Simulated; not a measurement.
# LiCr2O4 under changes of volume

One of the cells (10.620 Å³/atom); the others are scaled copies at fixed shape and fractional positions:

```
Cr O Li
1.0
     2.92593    0.00000    0.00000
     0.00000    3.20093    3.96886
     0.00000   -3.20093    3.96886
Cr O Li
2 4 1
Direct
  0.00000 0.98047 0.98047
  0.50000 0.57678 0.57678
  0.00000 0.68634 0.31586
  0.00000 0.31586 0.68634
  0.50000 0.80793 0.80793
  0.50000 0.14367 0.14367
  0.00000 0.29451 0.29451
```

The cell comes from a database or a generator and needn't be the stable form of this composition.

```yaml
Program: an electronic-structure code
Functional: PBE
Potentials_or_basis: built-in PAW
Cutoff: "420 eV (not typed: the program's choice for these potentials)"
k_mesh: 9 × 6 × 6
Occupations: fermi-dirac, width 0.05 eV
Spin: collinear spin, ferromagnetic start
Starting_moments: "[3.0, 3.0, 0.0, 0.0, 0.0, 0.0, 0.0] μB"
```

```csv
volume (Å³/atom),energy over the lowest point (meV/atom),pressure (GPa),largest force (eV/Å)
9.983,1.43,3.1,0.216
10.196,0.00,-0.9,0.381
10.408,3.55,-4.4,0.575
10.620,11.47,-7.5,0.753
10.833,?,?,?
11.045,38.64,-12.8,1.063
11.258,57.05,-15.0,1.198
```

Problem. What does the run at 10.833 Å³/atom give?

Solution. Energy over the lowest point 23.31 meV/atom; pressure -10.3 GPa; largest force 0.915 eV/Å.

Worked out: A Birch-Murnaghan fit of order 3 (a polynomial in V^(-2/3)) to the other rows has its minimum at 10.15 Å³/atom with B0 = V·E''(V) = 184 GPa and B' = 4.8 at fixed shape and positions, which overstates the stiffness. It gives 23.36 meV/atom at 10.833 Å³/atom, against the run's 23.31, and -dE/dV = -10.3 GPa, against -10.3.

Energies are extrapolated to zero smearing.

Caveats: only a ferromagnetic start was run, and an antiferromagnetic order may lie lower in energy; forces of over 1 eV/Å show positions far from the minimum, so gaps and moduli don't describe the material at rest (some runs).

Timing: 7 timed runs behind this (PBE single point; inputs of 7 atoms) took 9.5 to 12 s of wall time each (median 11 s), on 4 threads of Intel Xeon 6975P-C (Granite Rapids). Launch command: `dft run input.yaml --threads 4 --pin off --max-ram 10240MiB --backend cpu --events-out ev --progress --plain --runs-dir out`. The hosts were shared, so the times are rough. The program was a development build.
